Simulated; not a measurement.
# Te₂ (-2): the potential curve near its minimum

The task, for Te₂ (-2): the potential curve near its minimum. Charge -2.

Computed with an electronic-structure code (the levels named in each step, unless a step's input says otherwise).

**The experiment to reproduce.**

“Chalcogenides by Reduction of their Dioxides in Ultra‐Alkaline Media”, 2021, pmc:8518872 reports, for a solution of Te22- at 300 K: vibrational band 181 cm⁻¹.

The runs below are set against these values where they give the same quantity.

### 1 The system as given

Bond lengths: Te1–Te2 2.893 Å.

Structure file:

```xyz
2

Te    0.0000    0.0000    0.0000
Te    0.0000    0.0000    2.8935
```

### 2 A rough first relaxation, PBE-D4/def2-SVPD

File input.yaml:

```yaml
crystal:
  periodic: [false, false, false]
  atoms:
    - { symbol: Te, position_ang: [0.0, 0.0, 0.0] }
    - { symbol: Te, position_ang: [0.0, 0.0, 2.89345] }
total_charge: -2
basis:
  gaussian: { orbitals: def2-SVPD }
hamiltonian:
  xc: pbe
  dispersion: d4
relax:
  f_tol: 0.03
  max_steps: 200
```

Run with:

```sh
$ dft run input.yaml --threads 4 --pin off --max-ram 10240MiB --backend cpu --events-out ev --progress --plain --runs-dir out
```

Output, shortened:

```text
Warning: RAYON_NUM_THREADS=4 ignored (pool sized by the plan → 4); use --threads N
[...]
Functional definition: PBE
[...]
760 factors; their error is unknown
[...]
mean field -14586.13951414 eV, -536.0307403040 hartree, gradient 2.4e-5 eV, S^2 0.000000; 3 other end points of the search recorded, 0 dependent functions left out
[...]
reference -14586.13954006 eV, -536.0307412567 hartree; 25, 25 occupied and 45, 45 virtual orbitals, 760 factors
relax step   1: F+E_penalty+E_count = -14586.21295772 eV  Δ(F+E_penalty+E_count) = +0.000e0 eV  max|allowed force component| = 1.117e-1 eV/Å  Δτ_max = 0.0000 Å  (99 SCF iters, accepted)
[...]
relax step   2: F+E_penalty+E_count = -14586.21408888 eV  Δ(F+E_penalty+E_count) = -1.131e-3 eV  max|allowed force component| = 2.586e-2 eV/Å  Δτ_max = 0.0082 Å  (25 SCF iters, accepted)
760 factors; their error is unknown
[...]
mean field -14586.14053830 eV, -536.0307779414 hartree, gradient 4.1e-5 eV, S^2 0.000000; 4 other end points of the search recorded, 0 dependent functions left out
[...]
reference -14586.14056423 eV, -536.0307788942 hartree; 25, 25 occupied and 45, 45 virtual orbitals, 760 factors
Total energy: -14586.21411480 eV, -536.0334818280 hartree
Atom 0 at    -0.000000     0.000000     0.008169 Å, force     0.000000     0.000000     0.025859 eV/Å
Atom 1 at     0.000000    -0.000000     2.885281 Å, force    -0.000000    -0.000000    -0.025859 eV/Å
Dipole moment:    -0.000000    -0.000000     0.000000 e Å
```

Run time: 4 s. Hardware: 4 threads of Arm Neoverse N1, shared host; peak memory 0.13 GiB.

The steps of the relaxation:

```csv
step,energy from step 1 (eV),largest force component (eV/Å)
1,0.0000,0.1117
2,-0.0011,0.0259
```

Step 1 is the start.

Before: Bond lengths: Te1–Te2 2.893 Å.

After: Bond lengths: Te1–Te2 2.877 Å.

### 3 Relaxation, PBE0-D4/def2-TZVPPD

File input.yaml:

```yaml
crystal:
  periodic: [false, false, false]
  atoms:
    - { symbol: Te, position_ang: [0.0, 0.0, 0.00816884] }
    - { symbol: Te, position_ang: [0.0, 0.0, 2.88528116] }
total_charge: -2
basis:
  gaussian: { orbitals: def2-TZVPPD.json }
hamiltonian:
  xc: pbe0
  dispersion: d4
relax:
  f_tol: 0.002
  max_steps: 150
```

Run with:

```sh
$ dft run input.yaml --threads 4 --pin off --max-ram 10240MiB --backend cpu --events-out ev --progress --plain --runs-dir out
```

Output, shortened:

```text
Warning: RAYON_NUM_THREADS=4 ignored (pool sized by the plan → 4); use --threads N
[...]
Functional definition: PBE0
[...]
954 factors; their error is unknown
[...]
mean field -14587.48847391 eV, -536.0803136613 hartree, gradient 8.7e-6 eV, S^2 0.000000; 3 other end points of the search recorded, 0 dependent functions left out
[...]
reference -14587.48849484 eV, -536.0803144306 hartree; 25, 25 occupied and 93, 93 virtual orbitals, 954 factors
[...]
reference -14587.50564764 eV, -536.0809447842 hartree; 25, 25 occupied and 93, 93 virtual orbitals, 954 factors
Total energy: -14587.56849541 eV, -536.0832543971 hartree
Atom 0 at     0.000000     0.000000     0.045882 Å, force     0.000000     0.000000     0.000562 eV/Å
Atom 1 at    -0.000000    -0.000000     2.847568 Å, force    -0.000000    -0.000000    -0.000562 eV/Å
Dipole moment:     0.000000    -0.000000     0.000000 e Å
```

It took 12 s on 4 threads of Arm Neoverse N1, shared host; peak memory 0.24 GiB.

Relaxation path:

| step | energy from step 1 (eV) | largest force component (eV/Å) |
| --- | --- | --- |
| 1 | 0.0000 | 0.4399 |
| 2 | -0.0170 | 0.0736 |
| 3 | -0.0174 | 0.0119 |
| 4 | -0.0174 | 0.0006 |

Step 1 is the start.

Before: Bond lengths: Te1–Te2 2.877 Å.

After: Bond lengths: Te1–Te2 2.802 Å.

### 4 Bond length 2.4655 Å, PBE0-D4/def2-QZVPPD

File input.yaml:

```yaml
crystal:
  periodic: [false, false, false]
  atoms:
    - { symbol: Te, position_ang: [0.0, 0.0, 0.0] }
    - { symbol: Te, position_ang: [0.0, 0.0, 2.4655] }
total_charge: -2
basis:
  gaussian: { orbitals: def2-QZVPPD.json }
hamiltonian:
  xc: pbe0
  dispersion: d4
```

Run with:

```sh
$ dft run input.yaml --threads 4 --pin off --max-ram 10240MiB --backend cpu --events-out ev --progress --plain --runs-dir out
```

Output, shortened:

```text
Warning: RAYON_NUM_THREADS=4 ignored (pool sized by the plan → 4); use --threads N
[...]
[... 1 set-up line as earlier in the session ...]
[...]
996 factors; their error is unknown
[...]
mean field -14587.02459066 eV, -536.0632662662 hartree, gradient 3.8e-6 eV, S^2 0.000000; 8 other end points of the search recorded, 0 dependent functions left out
reference -14587.02460965 eV, -536.0632669643 hartree; 25, 25 occupied and 157, 157 virtual orbitals, 996 factors
Total energy: -14587.08830438 eV, -536.0656077025 hartree
```

Wall time 16 s (4 threads of Arm Neoverse N1, shared host); peak memory 0.54 GiB.

### 5 Bond length 2.5776 Å, PBE0-D4/def2-QZVPPD

Changes to input.yaml since step 4:

```diff
@@ -4,3 +4,3 @@
     - { symbol: Te, position_ang: [0.0, 0.0, 0.0] }
-    - { symbol: Te, position_ang: [0.0, 0.0, 2.4655] }
+    - { symbol: Te, position_ang: [0.0, 0.0, 2.5776] }
 total_charge: -2
```

Run with:

```sh
$ dft run input.yaml --threads 4 --pin off --max-ram 10240MiB --backend cpu --events-out ev --progress --plain --runs-dir out
```

Output, shortened:

```text
Warning: RAYON_NUM_THREADS=4 ignored (pool sized by the plan → 4); use --threads N
[...]
[... 1 set-up line as earlier in the session ...]
[...]
996 factors; their error is unknown
[...]
mean field -14587.38304791 eV, -536.0764393273 hartree, gradient 8.9e-6 eV, S^2 0.000000; 6 other end points of the search recorded, 0 dependent functions left out
reference -14587.38306730 eV, -536.0764400397 hartree; 25, 25 occupied and 157, 157 virtual orbitals, 996 factors
Total energy: -14587.44654342 eV, -536.0787727443 hartree
```

Wall time 10 s (4 threads of Arm Neoverse N1, shared host); peak memory 0.43 GiB.

### 6 Bond length 2.6756 Å, PBE0-D4/def2-QZVPPD

Changes to input.yaml since step 5:

```diff
@@ -4,3 +4,3 @@
     - { symbol: Te, position_ang: [0.0, 0.0, 0.0] }
-    - { symbol: Te, position_ang: [0.0, 0.0, 2.5776] }
+    - { symbol: Te, position_ang: [0.0, 0.0, 2.6756] }
 total_charge: -2
```

Run with:

```sh
$ dft run input.yaml --threads 4 --pin off --max-ram 10240MiB --backend cpu --events-out ev --progress --plain --runs-dir out
```

Output, shortened:

```text
Warning: RAYON_NUM_THREADS=4 ignored (pool sized by the plan → 4); use --threads N
[...]
[... 1 set-up line as earlier in the session ...]
[...]
996 factors; their error is unknown
[...]
mean field -14587.53837397 eV, -536.0821474546 hartree, gradient 2.1e-5 eV, S^2 0.000000; 6 other end points of the search recorded, 0 dependent functions left out
reference -14587.53839353 eV, -536.0821481735 hartree; 25, 25 occupied and 157, 157 virtual orbitals, 996 factors
Total energy: -14587.60163024 eV, -536.0844720797 hartree
```

Wall time 9.4 s (4 threads of Arm Neoverse N1, shared host); peak memory 0.43 GiB.

### 7 Bond length 2.7457 Å, PBE0-D4/def2-QZVPPD

Changes to input.yaml since step 6:

```diff
@@ -4,3 +4,3 @@
     - { symbol: Te, position_ang: [0.0, 0.0, 0.0] }
-    - { symbol: Te, position_ang: [0.0, 0.0, 2.6756] }
+    - { symbol: Te, position_ang: [0.0, 0.0, 2.7457] }
 total_charge: -2
```

Run with:

```sh
$ dft run input.yaml --threads 4 --pin off --max-ram 10240MiB --backend cpu --events-out ev --progress --plain --runs-dir out
```

Output, shortened:

```text
Warning: RAYON_NUM_THREADS=4 ignored (pool sized by the plan → 4); use --threads N
[...]
[... 1 set-up line as earlier in the session ...]
[...]
996 factors; their error is unknown
[...]
mean field -14587.58496270 eV, -536.0838595589 hartree, gradient 5.1e-6 eV, S^2 0.000000; 5 other end points of the search recorded, 0 dependent functions left out
reference -14587.58498266 eV, -536.0838602925 hartree; 25, 25 occupied and 157, 157 virtual orbitals, 996 factors
Total energy: -14587.64801552 eV, -536.0861767076 hartree
```

Wall time 8.4 s (4 threads of Arm Neoverse N1, shared host); peak memory 0.43 GiB.

### 8 Bond length 2.8017 Å, PBE0-D4/def2-QZVPPD

Changes to input.yaml since step 7:

```diff
@@ -4,3 +4,3 @@
     - { symbol: Te, position_ang: [0.0, 0.0, 0.0] }
-    - { symbol: Te, position_ang: [0.0, 0.0, 2.7457] }
+    - { symbol: Te, position_ang: [0.0, 0.0, 2.8017] }
 total_charge: -2
```

Run with:

```sh
$ dft run input.yaml --threads 4 --pin off --max-ram 10240MiB --backend cpu --events-out ev --progress --plain --runs-dir out
```

Output, shortened:

```text
Warning: RAYON_NUM_THREADS=4 ignored (pool sized by the plan → 4); use --threads N
[...]
[... 1 set-up line as earlier in the session ...]
[...]
996 factors; their error is unknown
[...]
mean field -14587.59289245 eV, -536.0841509718 hartree, gradient 2.1e-5 eV, S^2 0.000000; 3 other end points of the search recorded, 0 dependent functions left out
reference -14587.59291288 eV, -536.0841517227 hartree; 25, 25 occupied and 157, 157 virtual orbitals, 996 factors
Total energy: -14587.65576060 eV, -536.0864613337 hartree
```

Run time: 6 s. Hardware: 4 threads of Arm Neoverse N1, shared host; peak memory 0.42 GiB.

### 9 Bond length 2.8717 Å, PBE0-D4/def2-QZVPPD

Changes to input.yaml since step 8:

```diff
@@ -4,3 +4,3 @@
     - { symbol: Te, position_ang: [0.0, 0.0, 0.0] }
-    - { symbol: Te, position_ang: [0.0, 0.0, 2.8017] }
+    - { symbol: Te, position_ang: [0.0, 0.0, 2.8717] }
 total_charge: -2
```

Run with:

```sh
$ dft run input.yaml --threads 4 --pin off --max-ram 10240MiB --backend cpu --events-out ev --progress --plain --runs-dir out
```

Output, shortened:

```text
Warning: RAYON_NUM_THREADS=4 ignored (pool sized by the plan → 4); use --threads N
[...]
[... 1 set-up line as earlier in the session ...]
[...]
996 factors; their error is unknown
[...]
mean field -14587.57432018 eV, -536.0834684536 hartree, gradient 2.9e-5 eV, S^2 0.000000; 3 other end points of the search recorded, 0 dependent functions left out
reference -14587.57434124 eV, -536.0834692274 hartree; 25, 25 occupied and 157, 157 virtual orbitals, 996 factors
Total energy: -14587.63692603 eV, -536.0857691762 hartree
```

It took 5.8 s on 4 threads of Arm Neoverse N1, shared host; peak memory 0.43 GiB.

### 10 Bond length 2.9558 Å, PBE0-D4/def2-QZVPPD

Changes to input.yaml since step 9:

```diff
@@ -4,3 +4,3 @@
     - { symbol: Te, position_ang: [0.0, 0.0, 0.0] }
-    - { symbol: Te, position_ang: [0.0, 0.0, 2.8717] }
+    - { symbol: Te, position_ang: [0.0, 0.0, 2.9558] }
 total_charge: -2
```

Run with:

```sh
$ dft run input.yaml --threads 4 --pin off --max-ram 10240MiB --backend cpu --events-out ev --progress --plain --runs-dir out
```

Output, shortened:

```text
Warning: RAYON_NUM_THREADS=4 ignored (pool sized by the plan → 4); use --threads N
[...]
[... 1 set-up line as earlier in the session ...]
[...]
996 factors; their error is unknown
[...]
mean field -14587.52036070 eV, -536.0814854791 hartree, gradient 3.0e-6 eV, S^2 0.000000; 3 other end points of the search recorded, 0 dependent functions left out
reference -14587.52038235 eV, -536.0814862748 hartree; 25, 25 occupied and 157, 157 virtual orbitals, 996 factors
Total energy: -14587.58259751 eV, -536.0837726399 hartree
```

It took 5.9 s on 4 threads of Arm Neoverse N1, shared host; peak memory 0.42 GiB.

### 11 Bond length 3.0538 Å, PBE0-D4/def2-QZVPPD

Changes to input.yaml since step 10:

```diff
@@ -4,3 +4,3 @@
     - { symbol: Te, position_ang: [0.0, 0.0, 0.0] }
-    - { symbol: Te, position_ang: [0.0, 0.0, 2.9558] }
+    - { symbol: Te, position_ang: [0.0, 0.0, 3.0538] }
 total_charge: -2
```

Run with:

```sh
$ dft run input.yaml --threads 4 --pin off --max-ram 10240MiB --backend cpu --events-out ev --progress --plain --runs-dir out
```

Output, shortened:

```text
Warning: RAYON_NUM_THREADS=4 ignored (pool sized by the plan → 4); use --threads N
[...]
[... 1 set-up line as earlier in the session ...]
[...]
996 factors; their error is unknown
[...]
mean field -14587.42710818 eV, -536.0780585125 hartree, gradient 3.0e-5 eV, S^2 0.000000; 3 other end points of the search recorded, 0 dependent functions left out
reference -14587.42713021 eV, -536.0780593221 hartree; 25, 25 occupied and 157, 157 virtual orbitals, 996 factors
Total energy: -14587.48882002 eV, -536.0803263806 hartree
```

It took 6 s on 4 threads of Arm Neoverse N1, shared host; peak memory 0.42 GiB.

### 12 Bond length 3.1939 Å, PBE0-D4/def2-QZVPPD

Changes to input.yaml since step 11:

```diff
@@ -4,3 +4,3 @@
     - { symbol: Te, position_ang: [0.0, 0.0, 0.0] }
-    - { symbol: Te, position_ang: [0.0, 0.0, 3.0538] }
+    - { symbol: Te, position_ang: [0.0, 0.0, 3.1939] }
 total_charge: -2
```

Run with:

```sh
$ dft run input.yaml --threads 4 --pin off --max-ram 10240MiB --backend cpu --events-out ev --progress --plain --runs-dir out
```

Output, shortened:

```text
Warning: RAYON_NUM_THREADS=4 ignored (pool sized by the plan → 4); use --threads N
[...]
[... 1 set-up line as earlier in the session ...]
[...]
996 factors; their error is unknown
[...]
mean field -14587.26027651 eV, -536.0719275617 hartree, gradient 3.4e-5 eV, S^2 0.000000; 2 other end points of the search recorded, 0 dependent functions left out
reference -14587.26029883 eV, -536.0719283817 hartree; 25, 25 occupied and 157, 157 virtual orbitals, 996 factors
Total energy: -14587.32092646 eV, -536.0741564062 hartree
```

Wall time 5.4 s (4 threads of Arm Neoverse N1, shared host); peak memory 0.42 GiB.

### 13 Bond length 2.4655 Å, PBE-D4/def2-QZVPPD

File input.yaml:

```yaml
crystal:
  periodic: [false, false, false]
  atoms:
    - { symbol: Te, position_ang: [0.0, 0.0, 0.0] }
    - { symbol: Te, position_ang: [0.0, 0.0, 2.4655] }
total_charge: -2
basis:
  gaussian: { orbitals: def2-QZVPPD.json }
hamiltonian:
  xc: pbe
  dispersion: d4
```

Run with:

```sh
$ dft run input.yaml --threads 4 --pin off --max-ram 10240MiB --backend cpu --events-out ev --progress --plain --runs-dir out
```

Output, shortened:

```text
Warning: RAYON_NUM_THREADS=4 ignored (pool sized by the plan → 4); use --threads N
[...]
[... 1 set-up line as earlier in the session ...]
[...]
866 factors; their error is unknown
[...]
mean field -14586.15617457 eV, -536.0313525635 hartree, gradient 1.4e-5 eV, S^2 0.000000; 16 other end points of the search recorded, 0 dependent functions left out
reference -14586.15619785 eV, -536.0313534193 hartree; 25, 25 occupied and 157, 157 virtual orbitals, 866 factors
Total energy: -14586.23155854 eV, -536.0341228735 hartree
```

Wall time 18 s (4 threads of Arm Neoverse N1, shared host); peak memory 0.38 GiB.

(Continued in part 2 of 3.)
